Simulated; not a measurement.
# MnIr3: energies, forces and stress near the listed structure

Aim: see how energy, forces, stress and gap of MnIr3 answer to swapped elements. Nothing is relaxed unless a step says so.

Method: DFT PBEsol, scalar-relativistic, plane waves, PAW.

2 further runs of the same task are left out: 2 that didn't finish.

### Step 1. Starting point

Symmetry: P6_3/mmc, No. 194, hexagonal system. Conventional cell: a = 5.471 Å, b = 5.471 Å, c = 4.329 Å, α = 90.00°, β = 90.00°, γ = 120.00°. Around Mn (site symmetry -6m2) lie 12 Ir at 2.67 to 2.74 Å. Ir (site symmetry mm2) is surrounded by 4 Mn at 2.67 to 2.74 Å and 8 Ir at 2.69 to 2.76 Å.

Coordinates:

```
CELL_PARAMETERS angstrom
5.47079 0.00000 0.00000
-2.73539 4.73784 0.00000
0.00000 0.00000 4.32908
ATOMIC_POSITIONS crystal
Mn 0.33333 0.66667 0.75000
Mn 0.66667 0.33333 0.25000
Ir 0.16817 0.33635 0.25000
Ir 0.66365 0.83183 0.25000
Ir 0.16817 0.83183 0.25000
Ir 0.83183 0.66365 0.75000
Ir 0.33635 0.16817 0.75000
Ir 0.83183 0.16817 0.75000
```

The structure comes from the Materials Project (structure only).

### Step 2. One element swapped, cell strained: Mn → Co, first probe

What differs from the listed cell: Co takes all sites of Mn, and lengths are scaled by 0.986 as a first guess of the size; strain xx, yy, zz, yz, xz, xy = +3.2, +3.2, +3.2, +0.0, +0.0, +0.0 %.

input.yaml

```yaml
crystal:
  lattice:
    - [5.5686248012, 0.0, 0.0]
    - [-2.7843124006, 4.8225705419, 0.0]
    - [0.0, 0.0, 4.4065043033]
  atoms:
    - { symbol: Co, position: [0.3333333333, 0.6666666667, 0.75], spin: 3.0 }
    - { symbol: Co, position: [0.6666666667, 0.3333333333, 0.25], spin: 3.0 }
    - { symbol: Ir, position: [0.16817322, 0.33634644, 0.25] }
    - { symbol: Ir, position: [0.66365356, 0.83182678, 0.25] }
    - { symbol: Ir, position: [0.16817322, 0.83182678, 0.25] }
    - { symbol: Ir, position: [0.83182678, 0.66365356, 0.75] }
    - { symbol: Ir, position: [0.33634644, 0.16817322, 0.75] }
    - { symbol: Ir, position: [0.83182678, 0.16817322, 0.75] }
basis:
  ecutwfc: 420
kpoints:
  mp_grid: { grid: [6, 6, 4] }
hamiltonian:
  xc: pbesol
scf:
  occupations: { method: gaussian, width: 0.1 }
  lower_state_search: "off"
output:
  forces: true
  stress: true
  eigenvalues: true
  populations: true
magnetization:
  spin_polarized: true
```

Command:

```
$ dft run input.yaml --threads 1 --pin off --max-ram 2560MiB --backend cpu --events-out ev --progress --plain --runs-dir out
```

What it wrote:

```text
Warning: RAYON_NUM_THREADS=1 ignored (pool sized by the plan → 1); use --threads N
Engine: dft, x86_64-unknown-linux-gnu
Pseudopotentials: kind: paw
Pseudopotential: Co, paw, valence charge 17, recommended cutoff 420 eV (normal), Co.paw
Pseudopotential: Ir, paw, valence charge 17, recommended cutoff 420 eV (normal), Ir.paw
Functional definition: PBEsol
  exchange = pbesol_x
  correlation = pbesol_c
Crystal: 8 atoms, lattice volume = 118.337 Å³
Basis set: ecut = 420 eV, 2307 PW (Γ), exchange–correlation on 80×80×60 points (8 copies of the dense FFT grid, shifted against one another)
Bands: 86, of which v1, the nominal top of the filled ones, is band 68 counted from 1 (67 counted from 0)
Symmetry: 24 space group operations
Space group: P63/mmc (ITA 194), of the structure as read, at distance tolerance 4.9e-5 Å
Magnetic group: BNS 194.263 (UNI 1493), of the structure as read, at distance tolerance 4.9e-5 Å
k-points: 21 of 144
Non-local potential: Co, projectors of the file, l = 0: 3, l = 1: 2, l = 2: 3, l = 3: 1
Non-local potential: Ir, projectors of the file, l = 0: 3, l = 1: 2, l = 2: 2, l = 3: 1
PAW form: soft (Blöchl's): semilocal exchange-correlation on the pseudo side does not see the compensation charge
PAW frozen core: Co, regenerated for the run's functional, and the local potential with it (the file was generated under x = pbe(κ = 0.804, μ = 0.2195149727645171), c = pbe(β = 0.06672455060314922))
PAW frozen core: Ir, regenerated for the run's functional, and the local potential with it (the file was generated under x = pbe(κ = 0.804, μ = 0.2195149727645171), c = pbe(β = 0.06672455060314922))
PAW one-centre angular grid: Co, 590 points (default); XC on 64 Gauss nodes
PAW one-centre angular grid: Ir, 590 points (default); XC on 64 Gauss nodes
Initial density: superposition of atomic densities (chi_scale 0.1, normalization cell)
Starting moments: Σ|m| = 6 μB on 2 of 8 sites
Initial wavefunctions: pseudopotential atomic-orbital guess
Functional: x = pbesol(κ = 0.804, μ = 0.12345679012345678), c = pbesol(β = 0.046)
SCF iter   1: F=—  HF=-80979.127689 eV  |F-HF|=—  |Δ(HF+E_count)|=         —  Δρ=1.08e-1 (↑4.17e-2 ↓1.08e-1)  dr2=1.19e1  dr2_m=5.20e0  M=4.261 μB ∫|m|=4.499 μB  β_m=0.30  ethr=3.10e-3  ⟨swp⟩=5.2  Hψ=10758  notcnv=0  defer=81
preconditioner: auto → Kerker (q_TF=auto, 2.792 Å⁻¹)  [metal: Δε(μ)=0.003 eV  Ē_g=7.469 eV  σ=0.100 eV  W_gap=0.02  n_scr=44 (ndim 8)  ℏωp=29.0 eV  f_vac=0.000  D(μ)=15.51/eV (n_scr^D=240)]
spin=Collinear: Kerker preconditioning applied to the charge; magnetization (m = ρ↑ − ρ↓) channel mixes plain (no charge-response kernel on spin).
SCF iter   2: F=—  HF=-80979.629686 eV  |F-HF|=—  |Δ(HF+E_count)|=   5.02e-1  Δρ=1.00e-1 (↑7.20e-2 ↓1.00e-1)  dr2=2.78e1  dr2_m=3.12e-1  M=7.131 μB ∫|m|=7.409 μB  β_m=0.30  ethr=3.10e-3  ⟨swp⟩=2.0  Hψ=5095  notcnv=0  defer=344
SCF iter   3: F=—  HF=-80978.337977 eV  |F-HF|=—  |Δ(HF+E_count)|=    1.29e0  Δρ=5.03e-2 (↑4.22e-2 ↓5.03e-2)  dr2=1.14e0  dr2_m=2.11e0  M=5.747 μB ∫|m|=6.030 μB  β_m=0.30  ethr=3.10e-3  ⟨swp⟩=2.1  Hψ=4819  notcnv=0  defer=339
SCF iter   4: F=—  HF=-80978.269472 eV  |F-HF|=—  |Δ(HF+E_count)|=   6.85e-2  Δρ=5.04e-2 (↑2.27e-2 ↓5.04e-2)  dr2=8.45e-1  dr2_m=1.43e0  M=5.685 μB ∫|m|=5.985 μB  β_m=0.30  ethr=8.41e-4  ⟨swp⟩=2.0  Hψ=5640  notcnv=0  defer=368
Mixer restart at iter 4: flushing history
spin-set hold released at iteration 4 (the charge has settled, or the pull on large starting moments outlasts its swing): the magnetisation degrees of freedom join the quasi-Newton model from the next iteration; the mixer history was flushed
SCF iter   5: F=—  HF=-80978.418467 eV  |F-HF|=—  |Δ(HF+E_count)|=   1.49e-1  Δρ=2.75e-2 (↑2.75e-2 ↓2.13e-2)  dr2=2.40e0  dr2_m=4.66e-2  M=6.480 μB ∫|m|=6.777 μB  β_m=0.27  ethr=6.21e-4  ⟨swp⟩=2.0  Hψ=4503  notcnv=0  defer=369
SCF iter   6: F=—  HF=-80978.431901 eV  |F-HF|=—  |Δ(HF+E_count)|=   1.34e-2  Δρ=6.02e-2 (↑1.35e-2 ↓6.02e-2)  dr2=2.51e0  dr2_m=1.45e0  M=5.462 μB ∫|m|=5.789 μB  β_m=0.04  ethr=6.21e-4  ⟨swp⟩=2.0  Hψ=5031  notcnv=0  defer=367
SCF iter   7: F=—  HF=-80978.356021 eV  |F-HF|=—  |Δ(HF+E_count)|=   7.59e-2  Δρ=1.93e-2 (↑1.93e-2 ↓1.48e-2)  dr2=2.72e-2  dr2_m=3.11e-1  M=6.029 μB ∫|m|=6.341 μB  β_m=0.12  ethr=6.21e-4  ⟨swp⟩=2.0  Hψ=4109  notcnv=0  defer=361
SCF iter   8: F=—  HF=-80978.422533 eV  |F-HF|=—  |Δ(HF+E_count)|=   6.65e-2  Δρ=1.22e-2 (↑1.22e-2 ↓9.15e-3)  dr2=9.43e-3  dr2_m=1.22e-1  M=5.992 μB ∫|m|=6.323 μB  β_m=0.31  ethr=2.00e-5  ⟨swp⟩=1.8  Hψ=4700  notcnv=0  defer=361
SCF iter   9: F=—  HF=-80978.454177 eV  |F-HF|=—  |Δ(HF+E_count)|=   3.16e-2  Δρ=2.39e-3 (↑1.48e-3 ↓2.39e-3)  dr2=6.44e-3  dr2_m=1.16e-3  M=5.946 μB ∫|m|=6.299 μB  β_m=0.65  ethr=6.93e-6  ⟨swp⟩=2.5  Hψ=6553  notcnv=0  defer=361
SCF iter  10: F=—  HF=-80978.455689 eV  |F-HF|=—  |Δ(HF+E_count)|=   1.51e-3  Δρ=4.23e-3 (↑8.18e-4 ↓4.23e-3)  dr2=2.23e-2  dr2_m=3.67e-3  M=5.967 μB ∫|m|=6.313 μB  β_m=0.83  ethr=4.74e-6  ⟨swp⟩=1.7  Hψ=3659  notcnv=0  defer=361  recentre
SCF iter  11: F=—  HF=-80978.455271 eV  |F-HF|=—  |Δ(HF+E_count)|=   4.18e-4  Δρ=1.81e-4 (↑7.32e-5 ↓1.81e-4)  dr2=5.81e-5  dr2_m=5.54e-6  M=5.923 μB ∫|m|=6.266 μB  β_m=0.84  ethr=4.74e-6  ⟨swp⟩=2.0  Hψ=3669  notcnv=0  defer=361
SCF iter  12: F=—  HF=-80978.455278 eV  |F-HF|=—  |Δ(HF+E_count)|=   6.65e-6  Δρ=5.69e-4 (↑1.17e-4 ↓5.69e-4)  dr2=4.87e-4  dr2_m=6.55e-5  M=5.912 μB ∫|m|=6.255 μB  β_m=0.84  ethr=4.27e-8  ⟨swp⟩=2.0  Hψ=6141  notcnv=0  defer=361
SCF iter  13: F=—  HF=-80978.455263 eV  |F-HF|=—  |Δ(HF+E_count)|=   1.50e-5  Δρ=1.81e-5 (↑1.81e-5 ↓1.27e-5)  dr2=3.89e-7  dr2_m=1.07e-7  M=5.917 μB ∫|m|=6.259 μB  β_m=0.89  ethr=4.27e-8  ⟨swp⟩=2.0  Hψ=3877  notcnv=0  defer=361
SCF iter  14: F=-80978.455263 eV  HF=-80978.455263 eV  |F-HF|=1.91e-9  |Δ(HF+E_count)|=   3.29e-8  Δρ=5.94e-6 (↑5.77e-6 ↓5.94e-6)  dr2=1.55e-8  dr2_m=3.03e-8  M=5.916 μB ∫|m|=6.258 μB  ethr=7.35e-11  ⟨swp⟩=9.5  Hψ=14043  notcnv=0
SCF 1 converged in 14 iterations: F = -80978.455263 eV  dr2 = 1.55e-8
SCF converged after 14 iterations
Magnetization: 5.9160 μB (70.9580 up, 65.0420 down)
Absolute magnetization: 6.2589 μB (∫|ρ↑−ρ↓|, with the PAW one-centre terms)
Spin contamination: 0.2524 ħ² per cell (⟨S²⟩ above its minimum at these occupations)
Per-site moments (μB) at R_I (Å): [(1.8903552013408782, 1.1215104627121684), (1.8903552013408789, 1.1215104627121684), (0.37631602055921604, 1.1215104627121686), (0.3763160205592153, 1.1215104627121686), (0.3763160205592151, 1.1215104627121684), (0.37631602055921576, 1.1215104627121686), (0.3763160205592154, 1.1215104627121686), (0.37631602055921576, 1.1215104627121684)]
Free energy (F): -80978.455263 eV
Harris-Foulkes:  -80978.455263 eV  (|F-HF|=1.91e-9)
Internal energy: -80978.392094 eV  (E = F + TS)
E sigma→0 (E₀):  -80978.423678 eV
Entropy (-TS):   -0.063169 eV (-7.896 meV/atom)
Fermi energy:    21.152441 eV
--- Per-component energies (eV) ---
  E_band       = -1319.746518
  E_kinetic    = 4612.617716
  E_local      = -13236.509620  (includes V_loc(G=0)·N_el)
  E_nonlocal   = 1369.959335
  E_hartree    = 5249.745853
  E_xc         = -1901.195745
  E_vxc        = -2189.533480  (∫ρ·V_xc dr)
  E_paw        = -57494.801040  (= ΣΔE_a)
  E_vpaw       = -2375.770317  (= ΣTr[D̂ρ^β])
  E_aug_tail   = 0.000450  (compensation charges beyond the density's cutoff)
  E_ewald      = -19580.177591
  E_core_change = 1.968547  (= ΣΔE_core)
  E_smearing   = -0.063169  (= −TS)
  E_closure    = -0.000000  (closes the sum)
  Σ components = -80978.455263   (vs F -80978.455263, Δ=0.00e0)
--- Forces (eV/Å), atoms counted from 1 ---
  atom   1  Co    -0.00000000    -0.00000000     0.00000000
  atom   2  Co     0.00000000     0.00000000     0.00000000
  atom   3  Ir    -0.00000000     0.22402625     0.00000000
  atom   4  Ir    -0.19401242    -0.11201312     0.00000000
  atom   5  Ir     0.19401242    -0.11201312     0.00000000
  atom   6  Ir     0.00000000    -0.22402625     0.00000000
  atom   7  Ir     0.19401242     0.11201312     0.00000000
  atom   8  Ir    -0.19401242     0.11201312     0.00000000
  max |Σ_I F_I| component: 6.94e-17 eV/Å
--- Stress (GPa, compression-positive) ---
      -27.928972       0.000000       0.000000
        0.000000     -27.928972       0.000000
        0.000000       0.000000     -24.999893
  P = ⅓ Tr σ = -26.9526 GPa (-269.526 kbar)
--- Band table (eV; the first three rows and the last of 42) ---
  k-point 0 ↑: bands = ["-74.9387", "-74.9386", "-71.3837", "-71.3509", "-71.3509", "-71.3447", "-71.3316", "-71.3316", "-38.3410", "-38.3403", "-38.3194", "-38.3194", "-38.3187", "-38.3187", "-28.4958", "-28.4796", "-28.3833", "-28.3178", "-28.3178", "-28.2791", "-28.2791", "-28.2658", "-28.2658", "-28.1410", "-28.0907", "-28.0907", "-28.0212", "-28.0212", "-28.0147", "-27.9910", "-27.9910", "-27.9645", "11.3535", "14.5256", "14.9020", "15.0371", "15.0532", "15.0532", "15.0607", "15.1953", "15.1953", "15.9625", "15.9625", "17.5583", "17.7468", "17.7468", "18.1136", "18.1136", "18.1598", "18.1598", "18.1706", "18.1972", "18.4206", "18.4490", "18.4490", "18.5680", "18.5680", "18.6615", "18.8196", "18.8196", "18.9039", "18.9039", "20.7329", "20.7329", "20.9460", "20.9460", "20.9722", "21.0971", "21.0971", "21.1754", "21.1754", "21.9858", "22.4343", "22.4950", "22.5503", "23.8756", "23.8756", "24.0991", "25.1012", "25.1012", "27.9652", "28.9776", "28.9776", "29.4564", "30.4923", "30.7295"]
  k-point 1 ↑: bands = ["-74.9387", "-74.9386", "-71.3780", "-71.3504", "-71.3481", "-71.3481", "-71.3345", "-71.3345", "-38.3408", "-38.3404", "-38.3193", "-38.3193", "-38.3188", "-38.3188", "-28.4906", "-28.4765", "-28.3876", "-28.3876", "-28.3362", "-28.3206", "-28.3206", "-28.1694", "-28.1694", "-28.1155", "-28.0784", "-28.0784", "-28.0729", "-28.0208", "-28.0208", "-27.9906", "-27.9874", "-27.9874", "11.9776", "14.3234", "14.4641", "14.7566", "14.7566", "14.9429", "15.4101", "15.4101", "16.2591", "16.4829", "16.4829", "16.5934", "16.6506", "16.6506", "17.9782", "17.9782", "18.0048", "18.0653", "18.2168", "18.2168", "18.3414", "18.3414", "18.6908", "18.8747", "18.8747", "19.0703", "19.3346", "19.3346", "20.3554", "20.3554", "20.4620", "20.6337", "20.6337", "20.6749", "20.6749", "20.7953", "20.7953", "21.3004", "21.3740", "21.3740", "21.8287", "22.1891", "22.3872", "22.9647", "22.9647", "23.8973", "24.6613", "24.6613", "28.3833", "28.3833", "28.5558", "28.5558", "29.0128", "29.0220"]
  k-point 2 ↑: bands = ["-74.9387", "-74.9387", "-71.3643", "-71.3643", "-71.3413", "-71.3413", "-71.3413", "-71.3413", "-38.3405", "-38.3405", "-38.3192", "-38.3192", "-38.3192", "-38.3192", "-28.4807", "-28.4807", "-28.3899", "-28.3899", "-28.3899", "-28.3899", "-28.2089", "-28.2089", "-28.0850", "-28.0850", "-28.0850", "-28.0850", "-28.0533", "-28.0533", "-28.0064", "-28.0064", "-28.0064", "-28.0064", "13.4612", "13.4612", "14.5508", "14.5508", "15.0215", "15.0215", "15.0215", "15.0215", "16.4338", "16.4338", "16.4569", "16.4569", "16.4569", "16.4569", "17.7652", "17.7652", "18.0091", "18.0091", "18.0091", "18.0091", "19.0135", "19.0135", "19.0135", "19.0135", "19.4724", "19.4724", "19.8297", "19.8297", "20.3839", "20.3839", "20.3839", "20.3839", "20.4617", "20.4617", "20.4617", "20.4617", "21.0877", "21.0877", "21.0877", "21.0877", "22.2745", "22.2745", "22.6758", "22.6758", "23.0450", "23.0450", "23.0450", "23.0450", "27.8176", "27.8176", "27.8176", "27.8176", "28.5129", "28.5129"]
  k-point 20 ↓: bands = ["-72.7147", "-72.7147", "-71.1387", "-71.1387", "-71.1359", "-71.1359", "-71.1258", "-71.1258", "-36.1548", "-36.1548", "-36.1545", "-36.1545", "-36.1542", "-36.1542", "-28.1067", "-28.1067", "-28.1033", "-28.1033", "-28.0839", "-28.0839", "-27.9641", "-27.9641", "-27.9043", "-27.9043", "-27.8447", "-27.8447", "-27.8227", "-27.8227", "-27.7655", "-27.7655", "-27.7414", "-27.7414", "14.9829", "14.9829", "15.2464", "15.2464", "15.7666", "15.7666", "16.4229", "16.4229", "16.7719", "16.7719", "16.8120", "16.8120", "17.1892", "17.1892", "17.6945", "17.6945", "17.7778", "17.7778", "18.2524", "18.2524", "18.4936", "18.4936", "18.7609", "18.7609", "19.3954", "19.3954", "19.9199", "19.9199", "20.0053", "20.0053", "20.2462", "20.2462", "21.5291", "21.5291", "21.7009", "21.7009", "21.7150", "21.7150", "21.7634", "21.7634", "22.1097", "22.1097", "22.1131", "22.1131", "22.2935", "22.2935", "27.5457", "27.5457", "28.7935", "28.7935", "29.8728", "29.8728", "33.6396", "33.6396"]
--- Löwdin populations: 8 sites ---
  site symbol       q [e]    m [muB]
     0     Co     16.5813     1.8391
     1     Co     16.5813     1.8391
     2     Ir     16.8588     0.4043
     3     Ir     16.8588     0.4043
     4     Ir     16.8588     0.4043
     5     Ir     16.8588     0.4043
     6     Ir     16.8588     0.4043
     7     Ir     16.8588     0.4043
  spilling = 0.012389 (of n_electrons = 136.000000)
```

Wall time 15 s (1 thread of AMD EPYC 9R45 (Zen 5), shared host); peak memory 0.65 GiB.

By site:

```tsv
atom	moment in the atom's sphere (μB)	Löwdin electrons
Co1	1.89	16.58
Co2	1.89	16.58
Ir3	0.38	16.86
Ir4	0.38	16.86
Ir5	0.38	16.86
Ir6	0.38	16.86
Ir7	0.38	16.86
Ir8	0.38	16.86
```

The Löwdin counts miss 1.68 of the 136 electrons, which the atomic orbitals do not span, so they are no charges.

[end of part 1 of 4]
